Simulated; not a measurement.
# CH8N3OTa: one molecule under many settings

Aim: run CH8N3OTa under a spread of inputs, and see what each costs and gives.

Method: the settings change from run to run; program: unnamed code, Gaussian basis.

### Step 1. The molecule

An earlier PBE0-D4 in a triple-zeta def2 set relaxation fixed the geometry. Ta takes a core potential in def2 sets; no spin-orbit term is included.

SMILES `C[O][Ta](=[NH])([NH2])[NH2]`, 14 atoms, charge 0, spin multiplicity 1.

Atoms are counted from 1 here; the program's logs count them from 0.

Bond lengths: C1–O2 1.393 Å, C1–H7 1.095 Å, C1–H8 1.095 Å, C1–H9 1.095 Å, O2–Ta3 1.901 Å, Ta3–N4 1.773 Å, Ta3–N5 1.996 Å, Ta3–N6 1.996 Å, N4–H10 1.005 Å, N5–H11 1.007 Å, N5–H12 1.010 Å, N6–H13 1.010 Å, N6–H14 1.007 Å. Angles: O2–C1–H7 110.1°, O2–C1–H8 110.1°, O2–C1–H9 111.2°, H7–C1–H8 108.3°, H7–C1–H9 108.5°, H8–C1–H9 108.5°, C1–O2–Ta3 150.3°, O2–Ta3–N4 114.9°, O2–Ta3–N5 108.7°, O2–Ta3–N6 108.7°, N4–Ta3–N5 106.0°, N4–Ta3–N6 106.0°, N5–Ta3–N6 112.7°, Ta3–N4–H10 172.7°, Ta3–N5–H11 125.1°, Ta3–N5–H12 124.9°, H11–N5–H12 110.0°, Ta3–N6–H13 124.9° and more.

### Step 2. B2PLYP/def2-TZVPP

This run has high accuracy.

The input, in.yaml:

```yaml
crystal:
  periodic: [false, false, false]
  atoms:
    - {symbol: C, position_ang: [-0.498063, -0.444625, 2.464590]}
    - {symbol: O, position_ang: [-0.446413, -0.507795, 1.074402]}
    - {symbol: Ta, position_ang: [0.171564, 0.176253, -0.587820]}
    - {symbol: N, position_ang: [1.211274, 1.606660, -0.465630]}
    - {symbol: N, position_ang: [-1.406325, 0.735283, -1.674516]}
    - {symbol: N, position_ang: [1.269489, -1.226640, -1.487586]}
    - {symbol: H, position_ang: [-0.098234, -1.367409, 2.898016]}
    - {symbol: H, position_ang: [-1.534954, -0.328699, 2.797236]}
    - {symbol: H, position_ang: [0.085669, 0.399698, 2.845367]}
    - {symbol: H, position_ang: [1.785281, 2.408493, -0.269797]}
    - {symbol: H, position_ang: [-1.513476, 1.632129, -2.120490]}
    - {symbol: H, position_ang: [-2.190557, 0.141076, -1.901481]}
    - {symbol: H, position_ang: [0.957576, -2.167139, -1.681996]}
    - {symbol: H, position_ang: [2.194370, -1.086484, -1.861295]}
basis:
  gaussian: {orbitals: def2-TZVPP}
hamiltonian: {xc: {name: B2PLYP}}
accuracy: high
output: {forces: true}
```

On the command line:

```
> dft run in.yaml --threads 4 --pin off --events-out ev --progress --plain --max-ram 11315MiB
```

Output:

```text
Functional definition: B2PLYP
  name "B2PLYP"
  cite "Grimme, J. Chem. Phys. 124, 034108 (2006) doi:10.1063/1.2148954"
  cite "Becke, Phys. Rev. A 38, 3098 (1988) doi:10.1103/PhysRevA.38.3098"
  cite "Lee, Yang & Parr, Phys. Rev. B 37, 785 (1988) doi:10.1103/PhysRevB.37.785"
  parameter a = 0.53
  parameter c = 0.27
  exchange = (1 - a)*b88_x + a*exact_x
  correlation = (1 - c)*lyp_c + c*(mp2_os + mp2_ss)
5783 factors; integrals over basis functions are off by at most 8.2e-7 eV
mean field evaluation 1: about -9202.9595 eV, gradient 1.0e2 eV
mean field evaluation 2: about -9203.0630 eV, gradient 1.0e2 eV
mean field evaluation 4: about -9219.7142 eV, gradient 3.2e1 eV
mean field evaluation 8: about -9222.0409 eV, gradient 5.9e-1 eV
mean field evaluation 16: about -9222.0598 eV, gradient 2.9e-4 eV
mean field -9222.05978510 eV, -338.9044461657 hartree, gradient 9.5e-8 eV, S^2 0.000000; 0 other end points of the search recorded, 0 dependent functions left out
5 core orbitals not correlated: weight in the atoms' cores, before any rotation towards them, 1.000 or more for the frozen orbitals, at most 0.000 for the correlated occupied ones
reference -9222.05982036 eV, -338.9044474614 hartree; 23, 23 occupied and 295, 295 virtual orbitals, 5783 factors
second order -48.96854592 eV of doubles, -0.00000000 eV of singles
the calculation of the forces begins
Total energy: -9235.28132775 eV, -339.3903288964 hartree
Atom 0 at    -0.498063    -0.444625     2.464590 Å, force    -0.045629    -0.010659     0.537228 eV/Å
Atom 1 at    -0.446413    -0.507795     1.074402 Å, force    -0.045370    -0.074491    -0.123613 eV/Å
Atom 2 at     0.171564     0.176253    -0.587820 Å, force    -0.340049    -0.463098    -0.031450 eV/Å
Atom 3 at     1.211274     1.606660    -0.465630 Å, force     0.424104     0.580161     0.032025 eV/Å
Atom 4 at    -1.406325     0.735283    -1.674516 Å, force    -0.178070     0.115094    -0.134843 eV/Å
Atom 5 at     1.269489    -1.226640    -1.487586 Å, force     0.175473    -0.143526    -0.110242 eV/Å
Atom 6 at    -0.098234    -1.367409     2.898016 Å, force    -0.045939     0.106213    -0.045473 eV/Å
Atom 7 at    -1.534954    -0.328699     2.797236 Å, force     0.118980    -0.012762    -0.033564 eV/Å
Atom 8 at     0.085669     0.399698     2.845367 Å, force    -0.062611    -0.091141    -0.045476 eV/Å
Atom 9 at     1.785281     2.408493    -0.269797 Å, force     0.025255     0.035954     0.015077 eV/Å
Atom 10 at    -1.513476     1.632129    -2.120490 Å, force    -0.043719    -0.015070    -0.021227 eV/Å
Atom 11 at    -2.190557     0.141076    -1.901481 Å, force    -0.007141     0.021810    -0.011219 eV/Å
Atom 12 at     0.957576    -2.167139    -1.681996 Å, force     0.024002    -0.000813    -0.008901 eV/Å
Atom 13 at     2.194370    -1.086484    -1.861295 Å, force     0.000714    -0.047671    -0.018323 eV/Å
Dipole moment:    -0.124124    -0.165173     0.042372 e Å
```

Run time: 68 s. Hardware: 4 threads of Intel Xeon 6975P-C, shared host; peak memory 3.4 GiB.

Largest force 0.719 eV/Å, dipole 1.01 D.

### Step 3. wB97X-V/def2-mTZVP

Set apart from the defaults: unrestricted orbitals.

in.yaml, as its differences from that of step 2:

```diff
@@ -18,5 +18,4 @@
 basis:
-  gaussian: {orbitals: def2-TZVPP}
-hamiltonian: {xc: {name: B2PLYP}}
-accuracy: high
-output: {forces: true}
+  gaussian: {orbitals: def2-mTZVP}
+magnetization: {spin_polarized: true, initial_magnetization: 0}
+hamiltonian: {xc: {name: wB97X-V}}
```

Launched as before.

Output:

```text
Functional definition: wB97X-V
  name "wB97X-V"
  cite "Mardirossian & Head-Gordon, Phys. Chem. Chem. Phys. 16, 9904 (2014) doi:10.1039/C3CP54374A"
  cite "Becke, J. Chem. Phys. 107, 8554 (1997) doi:10.1063/1.475007"
  cite "Vydrov & Van Voorhis, J. Chem. Phys. 133, 244103 (2010) doi:10.1063/1.3521275"
  parameter omega = 0.3/bohr
  parameter cx = 0.167
  parameter cx1 = 0.603
  parameter cx2 = 1.194
  parameter css0 = 0.556
  parameter css1 = -0.257
  parameter cos0 = 1.219
  parameter cos1 = -1.850
  parameter b = 6.0
  parameter c = 0.01
  exchange = spin_sum(e_x_unif_sr(omega)*poly(b97_u_x, 1 - cx, cx1, cx2)) + cx*exact_x_sr(omega) + exact_x_lr(omega)
  correlation = spin_sum(e_c_pw_same_spin*poly(b97_u_same, css0, css1))
      + integral(e_c_pw_opposite_spin*poly(b97_u_opposite, cos0, cos1)) + vv10(b, c)
1461 factors; their error is unknown
432 factors; integrals over basis functions are off by at most 7.9e-6 eV
mean field evaluation 1: about -9221.1752 eV, gradient 6.9e1 eV
mean field evaluation 2: about -9202.9142 eV, gradient 9.8e1 eV
mean field evaluation 4: about -9238.6676 eV, gradient 5.3e0 eV
mean field evaluation 8: about -9238.7855 eV, gradient 3.6e-1 eV
mean field evaluation 16: about -9238.7632 eV, gradient 6.4e-4 eV
mean field -9238.76316143 eV, -339.5182839239 hartree, gradient 7.5e-5 eV, S^2 0.000000; 0 other end points of the search recorded, 0 dependent functions left out
reference -9238.76315898 eV, -339.5182838338 hartree; 28, 28 occupied and 132, 132 virtual orbitals, 1461 factors
Total energy: -9238.76315898 eV, -339.5182838338 hartree
```

Wall time 7 s (4 threads of Intel Xeon 6975P-C, shared host); peak memory 0.93 GiB.

⟨S²⟩ 0.000.

### Step 4. LC-wPBE/def2-TZVPD

Set apart from the defaults: unrestricted orbitals.

in.yaml, as its differences from that of step 3:

```diff
@@ -18,4 +18,5 @@
 basis:
-  gaussian: {orbitals: def2-mTZVP}
+  gaussian: {orbitals: def2-TZVPD}
 magnetization: {spin_polarized: true, initial_magnetization: 0}
-hamiltonian: {xc: {name: wB97X-V}}
+hamiltonian: {xc: {name: LC-wPBE}}
+output: {forces: true}
```

Launched as before.

Output:

```text
Functional definition: LC-wPBE
  name "LC-wPBE"
  cite "Vydrov & Scuseria, J. Chem. Phys. 125, 234109 (2006) doi:10.1063/1.2409292"
  cite "Heyd & Scuseria, J. Chem. Phys. 120, 7274 (2004) doi:10.1063/1.1668634"
  cite "Ernzerhof & Perdew, J. Chem. Phys. 109, 3313 (1998) doi:10.1063/1.476928"
  cite "Perdew, Burke & Ernzerhof, Phys. Rev. Lett. 77, 3865 (1996) doi:10.1103/PhysRevLett.77.3865"
  parent pbe
  parameter omega = 0.4/bohr
  exchange = pbe_x_sr(omega) + exact_x_lr(omega)
  correlation = pbe_c
1669 factors; their error is unknown
789 factors; integrals over basis functions are off by at most 1.0e-5 eV
mean field evaluation 1: about -9221.5524 eV, gradient 7.1e1 eV
mean field evaluation 2: about -9205.0149 eV, gradient 9.7e1 eV
mean field evaluation 4: about -9239.4279 eV, gradient 5.2e0 eV
mean field evaluation 8: about -9239.5240 eV, gradient 3.7e-1 eV
mean field evaluation 16: about -9239.4869 eV, gradient 8.2e-4 eV
mean field -9239.48692460 eV, -339.5448817298 hartree, gradient 2.0e-5 eV, S^2 0.000000; 0 other end points of the search recorded, 0 dependent functions left out
the calculation of the forces begins
reference -9239.48692461 eV, -339.5448817302 hartree; 28, 28 occupied and 275, 275 virtual orbitals, 1669 factors
Total energy: -9239.48692461 eV, -339.5448817302 hartree
Atom 0 at    -0.498063    -0.444625     2.464590 Å, force    -0.031078    -0.021784     0.215245 eV/Å
Atom 1 at    -0.446413    -0.507795     1.074402 Å, force     0.058734     0.062804    -0.174083 eV/Å
Atom 2 at     0.171564     0.176253    -0.587820 Å, force     0.228105     0.317379     0.018522 eV/Å
Atom 3 at     1.211274     1.606660    -0.465630 Å, force    -0.236580    -0.322511     0.022269 eV/Å
Atom 4 at    -1.406325     0.735283    -1.674516 Å, force     0.008536    -0.050831    -0.004178 eV/Å
Atom 5 at     1.269489    -1.226640    -1.487586 Å, force    -0.049362    -0.007703    -0.008364 eV/Å
Atom 6 at    -0.098234    -1.367409     2.898016 Å, force    -0.024436     0.056307    -0.032195 eV/Å
Atom 7 at    -1.534954    -0.328699     2.797236 Å, force     0.063831    -0.007301    -0.025622 eV/Å
Atom 8 at     0.085669     0.399698     2.845367 Å, force    -0.031458    -0.047217    -0.037301 eV/Å
Atom 9 at     1.785281     2.408493    -0.269797 Å, force    -0.007887    -0.012099    -0.014960 eV/Å
Atom 10 at    -1.513476     1.632129    -2.120490 Å, force     0.011496    -0.003668     0.010868 eV/Å
Atom 11 at    -2.190557     0.141076    -1.901481 Å, force     0.009036     0.012921     0.010166 eV/Å
Atom 12 at     0.957576    -2.167139    -1.681996 Å, force     0.008800     0.013300     0.010311 eV/Å
Atom 13 at     2.194370    -1.086484    -1.861295 Å, force    -0.007737     0.010401     0.009322 eV/Å
Dipole moment:    -0.162994    -0.218254     0.042367 e Å
```

It took 7 s on 4 threads of Intel Xeon 6975P-C, shared host; peak memory 1 GiB.

Largest force 0.401 eV/Å, dipole 1.32 D, ⟨S²⟩ 0.000.

### Step 5. PBE0-DH/def2-mTZVP

This run has coordinates scaled by 0.92.

The input, in.yaml:

```yaml
crystal:
  periodic: [false, false, false]
  atoms:
    - {symbol: C, position_ang: [-0.458218, -0.409055, 2.267423]}
    - {symbol: O, position_ang: [-0.410700, -0.467172, 0.988450]}
    - {symbol: Ta, position_ang: [0.157838, 0.162152, -0.540795]}
    - {symbol: N, position_ang: [1.114372, 1.478127, -0.428380]}
    - {symbol: N, position_ang: [-1.293819, 0.676460, -1.540555]}
    - {symbol: N, position_ang: [1.167929, -1.128509, -1.368579]}
    - {symbol: H, position_ang: [-0.090375, -1.258016, 2.666174]}
    - {symbol: H, position_ang: [-1.412158, -0.302403, 2.573457]}
    - {symbol: H, position_ang: [0.078815, 0.367722, 2.617738]}
    - {symbol: H, position_ang: [1.642458, 2.215813, -0.248213]}
    - {symbol: H, position_ang: [-1.392398, 1.501559, -1.950851]}
    - {symbol: H, position_ang: [-2.015313, 0.129790, -1.749363]}
    - {symbol: H, position_ang: [0.880970, -1.993768, -1.547436]}
    - {symbol: H, position_ang: [2.018820, -0.999565, -1.712391]}
basis:
  gaussian: {orbitals: def2-mTZVP}
hamiltonian: {xc: {name: PBE0-DH}}
output: {forces: true}
```

The command is unchanged.

Output:

```text
Functional definition: PBE0-DH
  name "PBE0-DH"
  cite "Brémond & Adamo, J. Chem. Phys. 135, 024106 (2011) doi:10.1063/1.3604569"
  cite "Perdew, Burke & Ernzerhof, Phys. Rev. Lett. 77, 3865 (1996) doi:10.1103/PhysRevLett.77.3865"
  parameter a = 1/2
  parameter c = 1/8
  exchange = (1 - a)*pbe_x + a*exact_x
  correlation = (1 - c)*pbe_c + c*(mp2_os + mp2_ss)
1575 factors; integrals over basis functions are off by at most 9.3e-4 eV
mean field evaluation 1: about -9204.3758 eV, gradient 1.0e2 eV
mean field evaluation 2: about -9204.4483 eV, gradient 1.0e2 eV
mean field evaluation 4: about -9220.9372 eV, gradient 2.3e1 eV
mean field evaluation 8: about -9221.9889 eV, gradient 1.9e0 eV
mean field evaluation 16: about -9221.9959 eV, gradient 3.7e-4 eV
mean field -9221.99586197 eV, -338.9020970341 hartree, gradient 3.4e-6 eV, S^2 0.000000; 0 other end points of the search recorded, 0 dependent functions left out
5 core orbitals not correlated: weight in the atoms' cores, before any rotation towards them, 1.000 or more for the frozen orbitals, at most 0.000 for the correlated occupied ones
reference -9221.99588623 eV, -338.9020979258 hartree; 23, 23 occupied and 132, 132 virtual orbitals, 1575 factors
second order -38.90082361 eV of doubles, -0.00000000 eV of singles
the calculation of the forces begins
Total energy: -9226.85848919 eV, -339.0807952883 hartree
Atom 0 at    -0.458218    -0.409055     2.267423 Å, force    -0.201710    -0.084595     1.983384 eV/Å
Atom 1 at    -0.410700    -0.467172     0.988450 Å, force    -1.856039    -2.535821    -0.001719 eV/Å
Atom 2 at     0.157838     0.162152    -0.540795 Å, force    -2.795017    -3.949295    -1.430663 eV/Å
Atom 3 at     1.114372     1.478127    -0.428380 Å, force     3.579221     4.876069    -0.065922 eV/Å
Atom 4 at    -1.293819     0.676460    -1.540555 Å, force    -0.591577     0.318449    -0.197577 eV/Å
Atom 5 at     1.167929    -1.128509    -1.368579 Å, force     0.498186    -0.479792    -0.120530 eV/Å
Atom 6 at    -0.090375    -1.258016     2.666174 Å, force     1.318231    -3.080375     1.799186 eV/Å
Atom 7 at    -1.412158    -0.302403     2.573457 Å, force    -3.488544     0.395073     1.463076 eV/Å
Atom 8 at     0.078815     0.367722     2.617738 Å, force     1.951790     2.851544     1.567436 eV/Å
Atom 9 at     1.642458     2.215813    -0.248213 Å, force     2.905803     4.057993     0.977837 eV/Å
Atom 10 at    -1.392398     1.501559    -1.950851 Å, force    -0.570386     4.352807    -2.164490 eV/Å
Atom 11 at    -2.015313     0.129790    -1.749363 Å, force    -3.758002    -2.848055    -1.078346 eV/Å
Atom 12 at     0.880970    -1.993768    -1.547436 Å, force    -1.495991    -4.506218    -0.922237 eV/Å
Atom 13 at     2.018820    -0.999565    -1.712391 Å, force     4.504034     0.632214    -1.809435 eV/Å
Dipole moment:    -0.142770    -0.194926    -0.002606 e Å
```

Wall time 6 s (4 threads of Intel Xeon 6975P-C, shared host).

Largest force 6.049 eV/Å, dipole 1.16 D.

### Step 6. wPBEh/def2-SVP

This run has the search for lower states set to light.

The input, in.yaml:

```yaml
crystal:
  periodic: [false, false, false]
  atoms:
    - {symbol: C, position_ang: [-0.498063, -0.444625, 2.464590]}
    - {symbol: O, position_ang: [-0.446413, -0.507795, 1.074402]}
    - {symbol: Ta, position_ang: [0.171564, 0.176253, -0.587820]}
    - {symbol: N, position_ang: [1.211274, 1.606660, -0.465630]}
    - {symbol: N, position_ang: [-1.406325, 0.735283, -1.674516]}
    - {symbol: N, position_ang: [1.269489, -1.226640, -1.487586]}
    - {symbol: H, position_ang: [-0.098234, -1.367409, 2.898016]}
    - {symbol: H, position_ang: [-1.534954, -0.328699, 2.797236]}
    - {symbol: H, position_ang: [0.085669, 0.399698, 2.845367]}
    - {symbol: H, position_ang: [1.785281, 2.408493, -0.269797]}
    - {symbol: H, position_ang: [-1.513476, 1.632129, -2.120490]}
    - {symbol: H, position_ang: [-2.190557, 0.141076, -1.901481]}
    - {symbol: H, position_ang: [0.957576, -2.167139, -1.681996]}
    - {symbol: H, position_ang: [2.194370, -1.086484, -1.861295]}
basis:
  gaussian: {orbitals: def2-SVP}
hamiltonian: {xc: {name: wPBEh}}
scf: {lower_state_search: light}
```

Same command.

Output:

```text
Functional definition: wPBEh
  name "wPBEh"
  cite "Heyd, Scuseria & Ernzerhof, J. Chem. Phys. 118, 8207 (2003) doi:10.1063/1.1564060"
  cite "Krukau, Vydrov, Izmaylov & Scuseria, J. Chem. Phys. 125, 224106 (2006) doi:10.1063/1.2404663"
  cite "Heyd & Scuseria, J. Chem. Phys. 120, 7274 (2004) doi:10.1063/1.1668634"
  cite "Ernzerhof & Perdew, J. Chem. Phys. 109, 3313 (1998) doi:10.1063/1.476928"
  cite "Perdew, Burke & Ernzerhof, Phys. Rev. Lett. 77, 3865 (1996) doi:10.1103/PhysRevLett.77.3865"
  parent pbe
  parameter a = 0.25
  parameter omega = 0.11/bohr
  exchange = wpbe_x - a*pbe_x_sr(omega) + a*exact_x_sr(omega)
  correlation = pbe_c
1611 factors; their error is unknown
124 factors; integrals over basis functions are off by at most 3.1e-7 eV
mean field evaluation 1: about -9202.8098 eV, gradient 1.1e2 eV
mean field evaluation 2: about -9106.0381 eV, gradient 2.2e2 eV
mean field evaluation 4: about -9224.8149 eV, gradient 2.1e1 eV
mean field evaluation 8: about -9225.7781 eV, gradient 3.1e-1 eV
mean field evaluation 16: about -9225.8915 eV, gradient 4.8e-4 eV
mean field -9225.89145885 eV, -339.0452575789 hartree, gradient 6.7e-5 eV, S^2 0.000000; 0 other end points of the search recorded, 0 dependent functions left out
reference -9225.89152537 eV, -339.0452600236 hartree; 28, 28 occupied and 114, 114 virtual orbitals, 1611 factors
Total energy: -9225.89152537 eV, -339.0452600236 hartree
```

Wall time 1.2 s (4 threads of Intel Xeon 6975P-C, shared host).

### Step 7. B2PLYP/def2-mTZVP

in.yaml, as its differences from that of step 6:

```diff
@@ -18,4 +18,4 @@
 basis:
-  gaussian: {orbitals: def2-SVP}
-hamiltonian: {xc: {name: wPBEh}}
-scf: {lower_state_search: light}
+  gaussian: {orbitals: def2-mTZVP}
+hamiltonian: {xc: {name: B2PLYP}}
+output: {forces: true}
```

The command is unchanged.

Output:

```text
Functional definition: B2PLYP
  name "B2PLYP"
  cite "Grimme, J. Chem. Phys. 124, 034108 (2006) doi:10.1063/1.2148954"
  cite "Becke, Phys. Rev. A 38, 3098 (1988) doi:10.1103/PhysRevA.38.3098"
  cite "Lee, Yang & Parr, Phys. Rev. B 37, 785 (1988) doi:10.1103/PhysRevB.37.785"
  parameter a = 0.53
  parameter c = 0.27
  exchange = (1 - a)*b88_x + a*exact_x
  correlation = (1 - c)*lyp_c + c*(mp2_os + mp2_ss)
1576 factors; integrals over basis functions are off by at most 1.0e-3 eV
mean field evaluation 1: about -9201.1131 eV, gradient 1.0e2 eV
mean field evaluation 2: about -9201.1785 eV, gradient 1.0e2 eV
mean field evaluation 4: about -9217.8819 eV, gradient 3.2e1 eV
mean field evaluation 8: about -9220.1739 eV, gradient 5.3e-1 eV
mean field evaluation 16: about -9220.1884 eV, gradient 2.9e-4 eV
mean field -9220.18838172 eV, -338.8356733599 hartree, gradient 4.5e-6 eV, S^2 0.000000; 0 other end points of the search recorded, 0 dependent functions left out
5 core orbitals not correlated: weight in the atoms' cores, before any rotation towards them, 1.000 or more for the frozen orbitals, at most 0.000 for the correlated occupied ones
reference -9220.18858899 eV, -338.8356809769 hartree; 23, 23 occupied and 132, 132 virtual orbitals, 1576 factors
second order -39.90209732 eV of doubles, -0.00000000 eV of singles
the calculation of the forces begins
Total energy: -9230.96215526 eV, -339.2316022350 hartree
Atom 0 at    -0.498063    -0.444625     2.464590 Å, force    -0.042733     0.006915     0.680258 eV/Å
Atom 1 at    -0.446413    -0.507795     1.074402 Å, force    -0.169725    -0.233072    -0.009541 eV/Å
Atom 2 at     0.171564     0.176253    -0.587820 Å, force    -0.357917    -0.501586    -0.177119 eV/Å
Atom 3 at     1.211274     1.606660    -0.465630 Å, force     0.466636     0.632794    -0.025238 eV/Å
Atom 4 at    -1.406325     0.735283    -1.674516 Å, force    -0.168905     0.121338    -0.110267 eV/Å
Atom 5 at     1.269489    -1.226640    -1.487586 Å, force     0.176544    -0.131328    -0.086181 eV/Å
Atom 6 at    -0.098234    -1.367409     2.898016 Å, force    -0.036103     0.082511    -0.031621 eV/Å
Atom 7 at    -1.534954    -0.328699     2.797236 Å, force     0.092263    -0.010055    -0.022326 eV/Å
Atom 8 at     0.085669     0.399698     2.845367 Å, force    -0.045820    -0.066543    -0.031712 eV/Å
Atom 9 at     1.785281     2.408493    -0.269797 Å, force     0.159963     0.225350     0.073903 eV/Å
Atom 10 at    -1.513476     1.632129    -2.120490 Å, force    -0.053488     0.153875    -0.092218 eV/Å
Atom 11 at    -2.190557     0.141076    -1.901481 Å, force    -0.149488    -0.095506    -0.049373 eV/Å
Atom 12 at     0.957576    -2.167139    -1.681996 Å, force    -0.041906    -0.174164    -0.041837 eV/Å
Atom 13 at     2.194370    -1.086484    -1.861295 Å, force     0.170678    -0.010529    -0.076730 eV/Å
Dipole moment:    -0.111400    -0.148224     0.037810 e Å
```

Wall time 6 s (4 threads of Intel Xeon 6975P-C, shared host).

Largest force 0.787 eV/Å, dipole 0.91 D.

### Step 8. B2GP-PLYP/def2-SVP

in.yaml, as its differences from that of step 7:

```diff
@@ -18,4 +18,3 @@
 basis:
-  gaussian: {orbitals: def2-mTZVP}
-hamiltonian: {xc: {name: B2PLYP}}
-output: {forces: true}
+  gaussian: {orbitals: def2-SVP}
+hamiltonian: {xc: {name: B2GP-PLYP}}
```

The command is unchanged.

Output:

```text
Functional definition: B2GP-PLYP
  name "B2GP-PLYP"
  cite "Karton, Tarnopolsky, Lamère, Schatz & Martin, J. Phys. Chem. A 112, 12868 (2008) doi:10.1021/jp801805p"
  cite "Becke, Phys. Rev. A 38, 3098 (1988) doi:10.1103/PhysRevA.38.3098"
  cite "Lee, Yang & Parr, Phys. Rev. B 37, 785 (1988) doi:10.1103/PhysRevB.37.785"
  parameter a = 0.65
  parameter c = 0.36
  exchange = (1 - a)*b88_x + a*exact_x
  correlation = (1 - c)*lyp_c + c*(mp2_os + mp2_ss)
1435 factors; integrals over basis functions are off by at most 1.3e-3 eV
mean field evaluation 1: about -9192.9376 eV, gradient 8.2e1 eV
mean field evaluation 2: about -9193.0696 eV, gradient 8.2e1 eV
mean field evaluation 4: about -9205.5017 eV, gradient 2.1e1 eV
mean field evaluation 8: about -9206.5377 eV, gradient 2.9e-1 eV
mean field evaluation 16: about -9206.5684 eV, gradient 3.1e-4 eV
mean field -9206.56839477 eV, -338.3351480715 hartree, gradient 7.5e-6 eV, S^2 0.000000; 0 other end points of the search recorded, 0 dependent functions left out
5 core orbitals not correlated: weight in the atoms' cores, before any rotation towards them, 1.000 or more for the frozen orbitals, at most 0.000 for the correlated occupied ones
reference -9206.56855292 eV, -338.3351538834 hartree; 23, 23 occupied and 114, 114 virtual orbitals, 1435 factors
second order -36.53049952 eV of doubles, -0.00000000 eV of singles
Total energy: -9219.71953274 eV, -338.8184434779 hartree
```

It took 2 s on 4 threads of Intel Xeon 6975P-C, shared host.

(Part 1 of 2 ends here.)
